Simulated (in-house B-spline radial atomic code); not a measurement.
# Po¹⁸⁺: excited configurations

Aim: the energies of several excited configurations of Po¹⁸⁺ above a reference configuration, each from its own self-consistent run.

The numbers are computed with in-house B-spline radial atomic code version 1 (Dirac-Hartree-Fock, average of configuration, Fermi nucleus, basis-set limit), except any that are marked as measured or tabulated.

### 1 What is computed

| Item | Value |
| --- | --- |
| element | polonium (Z = 84) |
| charge | +18 |
| electrons | 66 |
| configuration | [Kr] 4d10 4f14 5s2 5p4 |
| Hamiltonian | Dirac-Coulomb |
| nucleus | Fermi, rms radius 5.563 fm |

The outer shells:

[Kr] 4d10 4f14 5s2 5p4
```
[Kr] core
4d [↑↓][↑↓][↑↓][↑↓][↑↓]
4f [↑↓][↑↓][↑↓][↑↓][↑↓][↑↓][↑↓]
5s [↑↓]
5p [↑↓][↑ ][↑ ]
```

The boxes draw the filling by Hund's rule, which heavy ions in jj coupling don't follow; these runs average over all states of the configuration.

Settings of the run:

```ini
Z = 84
electrons = 66.0
configuration = [Kr] 4d10 4f14 5s2 5p4
hamiltonian = dirac
method = hf
spin_polarised = False
nucleus = fermi
rms_radius = 5.5628
mass_number = 209
atomic_mass = 208.982430361
speed_of_light = 137.035999084
```

From the earlier run of the reference: total energy -22117.594949 hartree. Levels, eight at most:

| orbital | occupation | energy (eV) | <r> (bohr) |
| --- | --- | --- | --- |
| 4p3/2 | 4 | -1127.46 | 0.4022 |
| 4d3/2 | 4 | -904.47 | 0.4038 |
| 4d5/2 | 6 | -877.62 | 0.4142 |
| 4f5/2 | 6 | -587.25 | 0.4133 |
| 4f7/2 | 8 | -580.94 | 0.4186 |
| 5s1/2 | 2 | -545.33 | 0.7638 |
| 5p1/2 | 1.33333 | -491.86 | 0.7917 |
| 5p3/2 | 2.66667 | -456.89 | 0.8481 |

### 2 Run with [Kr] 4d10 4f13 5s2 5p3 5g2

Changes to the settings of step 1:

```diff
@@ -2,3 +2,3 @@
 electrons = 66.0
-configuration = [Kr] 4d10 4f14 5s2 5p4
+configuration = [Kr] 4d10 4f13 5s2 5p3 5g2
 hamiltonian = dirac
```

The program writes no log. Results of the run, from its result record (rounded, main fields):

```text
status: converged
iterations: 9
energy [hartree]: {"total": -22094.0470673, "kinetic": 25935.6566462, "nuclear": -55052.0573497, "coulomb": 7400.26556864, "exact_exchange": -377.911932364}
breit [hartree]: {"gaunt": 30.10158, "retardation": -3.185103, "frequency_dependence": -0.6354135}
qed [hartree]: {"self_energy": 23.13217, "uehling": -5.067079, "wichmann_kroll": 0.2409275}
total_with_corrections [hartree]: -22049.4255121
orbitals [hartree, bohr; first row names the columns]:
  - ["name", "occ", "eps", "<r>"]
  - ["1s1/2", 2.0, -3461.2328, 0.015539]
  - ["2s1/2", 2.0, -643.71863, 0.064636]
  - ["2p1/2", 2.0, -618.31668, 0.052977]
  - ["2p3/2", 4.0, -527.89244, 0.062104]
  - ["3s1/2", 2.0, -171.02167, 0.16773]
  - ["3p1/2", 2.0, -159.59788, 0.15855]
  - ["3p3/2", 4.0, -138.99763, 0.17501]
  - ["3d3/2", 4.0, -120.58734, 0.15204]
  - ["3d5/2", 6.0, -116.27341, 0.15702]
  - ["4s1/2", 2.0, -52.981893, 0.36737]
  - ["4p1/2", 2.0, -47.922797, 0.3682]
  - ["4p3/2", 4.0, -42.662387, 0.4001]
  - ["4d3/2", 4.0, -34.454448, 0.40071]
  - ["4d5/2", 6.0, -33.452536, 0.41085]
  - ["4f5/2", 5.5714, -22.846245, 0.40647]
  - ["4f7/2", 7.4286, -22.608219, 0.41152]
  - ["5s1/2", 2.0, -20.639521, 0.75179]
  - ["5p1/2", 1.0, -18.715708, 0.7777]
  - ["5p3/2", 2.0, -17.372179, 0.83233]
  - ["5g7/2", 0.88889, -7.7015372, 1.266]
  - ["5g9/2", 1.1111, -7.7024018, 1.266]
sum_r [bohr^k]: {"-1": 655.4527, "1": 22.35667, "2": 13.4155}
energy_minus_base [hartree]: 23.5478816
energy_minus_base_with_corrections [hartree]: 23.5311162
```

It took 1.3 s on 1 thread, shared host.

energy_minus_base is the energy less that of the reference run.

### 3 Run with [Kr] 4d10 4f13 5s2 5p3 6d1 6g1

Changes to the settings of step 2:

```diff
@@ -2,3 +2,3 @@
 electrons = 66.0
-configuration = [Kr] 4d10 4f13 5s2 5p3 5g2
+configuration = [Kr] 4d10 4f13 5s2 5p3 6d1 6g1
 hamiltonian = dirac
```

Results of the run:

```text
status: converged
iterations: 10
energy [hartree]: {"total": -22092.2140299, "kinetic": 25933.9695549, "nuclear": -55024.0822698, "coulomb": 7375.75605194, "exact_exchange": -377.857366901}
breit [hartree]: {"gaunt": 30.10645, "retardation": -3.185892, "frequency_dependence": -0.6354209}
qed [hartree]: {"self_energy": 23.13225, "uehling": -5.067074, "wichmann_kroll": 0.2409272}
total_with_corrections [hartree]: -22047.5883242
orbitals [hartree, bohr; first row names the columns]:
  - ["name", "occ", "eps", "<r>"]
  - ["1s1/2", 2.0, -3461.5656, 0.015539]
  - ["2s1/2", 2.0, -644.05909, 0.064636]
  - ["2p1/2", 2.0, -618.65494, 0.052978]
  - ["2p3/2", 4.0, -528.23268, 0.062105]
  - ["3s1/2", 2.0, -171.3865, 0.16774]
  - ["3p1/2", 2.0, -159.9607, 0.15856]
  - ["3p3/2", 4.0, -139.36387, 0.17503]
  - ["3d3/2", 4.0, -120.94903, 0.15205]
  - ["3d5/2", 6.0, -116.63621, 0.15703]
  - ["4s1/2", 2.0, -53.378936, 0.36744]
  - ["4p1/2", 2.0, -48.319647, 0.36828]
  - ["4p3/2", 4.0, -43.062332, 0.4002]
  - ["4d3/2", 4.0, -34.854209, 0.40081]
  - ["4d5/2", 6.0, -33.85319, 0.41094]
  - ["4f5/2", 5.5714, -23.241453, 0.40654]
  - ["4f7/2", 7.4286, -23.003768, 0.41158]
  - ["5s1/2", 2.0, -21.041262, 0.75021]
  - ["5p1/2", 1.0, -19.112171, 0.77543]
  - ["5p3/2", 2.0, -17.757879, 0.82919]
  - ["6d3/2", 0.4, -8.4718655, 1.5788]
  - ["6d5/2", 0.6, -8.3724892, 1.5984]
  - ["6g7/2", 0.44444, -5.383794, 2.0788]
  - ["6g9/2", 0.55556, -5.3835457, 2.0795]
sum_r [bohr^k]: {"-1": 655.1196, "1": 23.48539, "2": 17.59075}
energy_minus_base [hartree]: 25.380919
energy_minus_base_with_corrections [hartree]: 25.3683041
```

Wall time 1.9 s (1 thread, shared host).

### 4 Configuration [Kr] 4d10 4f13 5s2 5p3 5f1 6s1

Changes to the settings of step 3:

```diff
@@ -2,3 +2,3 @@
 electrons = 66.0
-configuration = [Kr] 4d10 4f13 5s2 5p3 6d1 6g1
+configuration = [Kr] 4d10 4f13 5s2 5p3 5f1 6s1
 hamiltonian = dirac
```

Results of the run:

```text
status: converged
iterations: 10
energy [hartree]: {"total": -22100.1138083, "kinetic": 25943.3685771, "nuclear": -55076.1229302, "coulomb": 7410.80720894, "exact_exchange": -378.166664031}
breit [hartree]: {"gaunt": 30.11088, "retardation": -3.186278, "frequency_dependence": -0.6351804}
qed [hartree]: {"self_energy": 23.13986, "uehling": -5.068774, "wichmann_kroll": 0.2410043}
total_with_corrections [hartree]: -22055.4778176
orbitals [hartree, bohr; first row names the columns]:
  - ["name", "occ", "eps", "<r>"]
  - ["1s1/2", 2.0, -3460.9808, 0.015539]
  - ["2s1/2", 2.0, -643.48582, 0.064636]
  - ["2p1/2", 2.0, -618.07744, 0.052978]
  - ["2p3/2", 4.0, -527.65527, 0.062105]
  - ["3s1/2", 2.0, -170.81625, 0.16774]
  - ["3p1/2", 2.0, -159.38534, 0.15857]
  - ["3p3/2", 4.0, -138.79076, 0.17504]
  - ["3d3/2", 4.0, -120.37313, 0.15206]
  - ["3d5/2", 6.0, -116.06065, 0.15705]
  - ["4s1/2", 2.0, -52.855754, 0.36754]
  - ["4p1/2", 2.0, -47.789153, 0.36847]
  - ["4p3/2", 4.0, -42.539054, 0.40047]
  - ["4d3/2", 4.0, -34.328134, 0.4012]
  - ["4d5/2", 6.0, -33.329136, 0.41137]
  - ["4f5/2", 5.5714, -22.717879, 0.40725]
  - ["4f7/2", 7.4286, -22.481208, 0.41232]
  - ["5s1/2", 2.0, -20.610115, 0.75241]
  - ["5p1/2", 1.0, -18.674916, 0.77918]
  - ["5p3/2", 2.0, -17.337834, 0.83442]
  - ["5f5/2", 0.42857, -10.551338, 1.0584]
  - ["5f7/2", 0.57143, -10.506605, 1.0644]
  - ["6s1/2", 1.0, -10.937147, 1.3333]
sum_r [bohr^k]: {"-1": 655.7392, "1": 22.24472, "2": 13.12168}
energy_minus_base [hartree]: 17.4811406
energy_minus_base_with_corrections [hartree]: 17.4788106
```

Run time: 1.6 s. Hardware: 1 thread, shared host.

### 5 Energies above the reference

| net move | configuration | energy above the reference (eV) | with Breit, QED, recoil (eV) | largest <r> (bohr) |
| --- | --- | --- | --- | --- |
| 4f, 5p → 5f, 6s | [Kr] 4d10 4f13 5s2 5p3 5f1 6s1 | 475.69 | 475.62 | 1.33 |
| 4f, 5p → 2×5g | [Kr] 4d10 4f13 5s2 5p3 5g2 | 640.77 | 640.31 | 1.27 |
| 4f, 5p → 6d, 6g | [Kr] 4d10 4f13 5s2 5p3 6d1 6g1 | 690.65 | 690.31 | 2.08 |

What this shows: At the bottom stands 4f, 5p → 5f, 6s (475.69 eV), at the top 4f, 5p → 6d, 6g (690.65 eV). Koopmans' estimate of the ionisation threshold is 456.89 eV; 3 configurations exceed it by over 2 % and could autoionise. Two partly filled shells share a symmetry and can mix in the average, which may lower the energy, for: 4f, 5p → 5f, 6s. These are averages over configurations, without correlation, not spectroscopic levels.
